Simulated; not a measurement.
Program: an electronic-structure code.

Input:

```yaml
accuracy: low
crystal:
  lattice:
    - [5.391874, 0.0, 0.0]
    - [-2.695937, 5.21853, 0.0]
    - [0.0, 0.0, 17.278682]
  atoms:
    - { symbol: Al, position: [0.3333333, 0.0, 0.0578748] }
    - { symbol: Al, position: [0.33907275, 0.52081278, 0.02262836] }
    - { symbol: "N", position: [0.14023566, 0.68156703, 0.00902948] }
    - { symbol: "N", position: [0.14478512, 0.178242, 0.03724294] }
    - { symbol: Al, position: [0.91964937, 0.07037904, 0.12664557] }
    - { symbol: Al, position: [0.89498053, 0.57130591, 0.09994354] }
    - { symbol: "N", position: [0.64614369, 0.71775995, 0.10301621] }
    - { symbol: "N", position: [0.66310703, 0.20044646, 0.12547988] }
    - { symbol: Al, position: [0.37836438, 0.09985161, 0.19846185] }
    - { symbol: Al, position: [0.35643323, 0.57130119, 0.17358086] }
    - { symbol: "N", position: [0.14870417, 0.76106503, 0.17561818] }
    - { symbol: "N", position: [0.18462118, 0.26987358, 0.21157507] }
    - { symbol: B, position: [0.47420046, 0.18443217, 0.37646902] }
    - { symbol: F, position: [0.21060944, 0.07618563, 0.39944298] }
    - { symbol: F, position: [0.55103893, 0.15321877, 0.30048477] }
    - { symbol: F, position: [0.68850609, 0.30304476, 0.42021382] }
basis:
  ecutwfc: 420.0
kpoints:
  mp_grid: { grid: [2, 2, 1] }
hamiltonian:
  xc: pbesol
  pseudopotentials: { kind: paw, paw: { folder: soft_1 } }
scf:
  occupations: { method: fermi_dirac, width: 0.05 }
  lower_state_search: "off"
  max_iter: 50
md:
  timestep: 1
  n_steps: 25
  ensemble: nve
  temperature: 1000.0
  initial_velocities: maxwell_boltzmann
  seed: 940264
  constraints: [{ sites: [0] }]
  temperature_schedule: [{ n_steps: 10, end_temperature: 100.0 }]
```

Launched with:

```bash
$ dft run input.yaml --threads 1 --pin off --max-ram 3072MiB --backend cpu --events-out ev --progress --plain --runs-dir out
```

Problem. What happens when this is run?

Solution. The input was rejected before any iteration.

```
Error: invalid value for `md.temperature_schedule`: only applies to ensemble: nvt_langevin, nvt_nose_hoover or npt_langevin, whose set-point it moves — drop it or switch ensemble
```

Time and hardware: the PBEsol dynamics run behind this (16 atoms in its input) lasted 0.15 s of wall time on one thread of Arm Neoverse V2, with a peak memory of 0.088 GiB. The host was shared, so the time is rough. The program was a development build.
